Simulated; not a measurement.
**Li2S: the effect of strain**

The system is Li2S.

```xyz
3
Lattice="0.0000 2.8445 2.7307 2.8445 0.0000 2.7307 2.8445 2.8445 0.0000" Properties=species:S:1:pos:R:3 pbc="T T T"
S     0.0000    0.0000    0.0000
Li    4.2668    4.2668    4.0961
Li    1.4223    1.4223    1.3654
```

Alike in all runs:

- Program: an electronic-structure code
- Task: band structure
- Functional: PBE
- Potentials or basis: built-in PAW
- Cutoff: 420 eV (not typed: the program's choice for these potentials)
- k mesh: 7 × 7 × 7
- Occupations: fermi-dirac, width 0.05 eV
- Spin: no spin polarisation
- Kind of strain: uniaxial
- Points for each segment of the path: 14

| strain | gap on the mesh (eV) | pressure (GPa) |
| --- | --- | --- |
| -0.04 | ? | ? |
| -0.02 | 3.43 | 1.2 |
| -0.01 | 3.49 | 0.8 |
| 0 | 3.54 | 0.4 |
| 0.01 | 3.52 | 0.0 |
| 0.02 | 3.50 | -0.4 |
| 0.04 | 3.46 | -1.2 |

Task: What does the run with strain -0.04 give?

Result: gap on the mesh 3.33 eV; pressure 2.2 GPa.

Worked out: A straight line through the other rows of the pressure, of slope -40 GPa per unit of strain, extrapolates to 2.0 GPa, against the run's 2.2.

Caveats: the k mesh misses the band edges, so the gap on the mesh is wider than the one along the path.

Run times: 7 timed runs behind this (PBE band structure; inputs of 3 atoms) needed 1.1 to 1.9 s of wall time each (median 1.5 s), on 2 threads of Arm Neoverse V2. Launch command: `dft run input.yaml --threads 2 --pin off --max-ram 5632MiB --backend cpu --events-out ev --progress --plain --runs-dir out`. The hosts were shared, so the times are rough. The program was a development build.
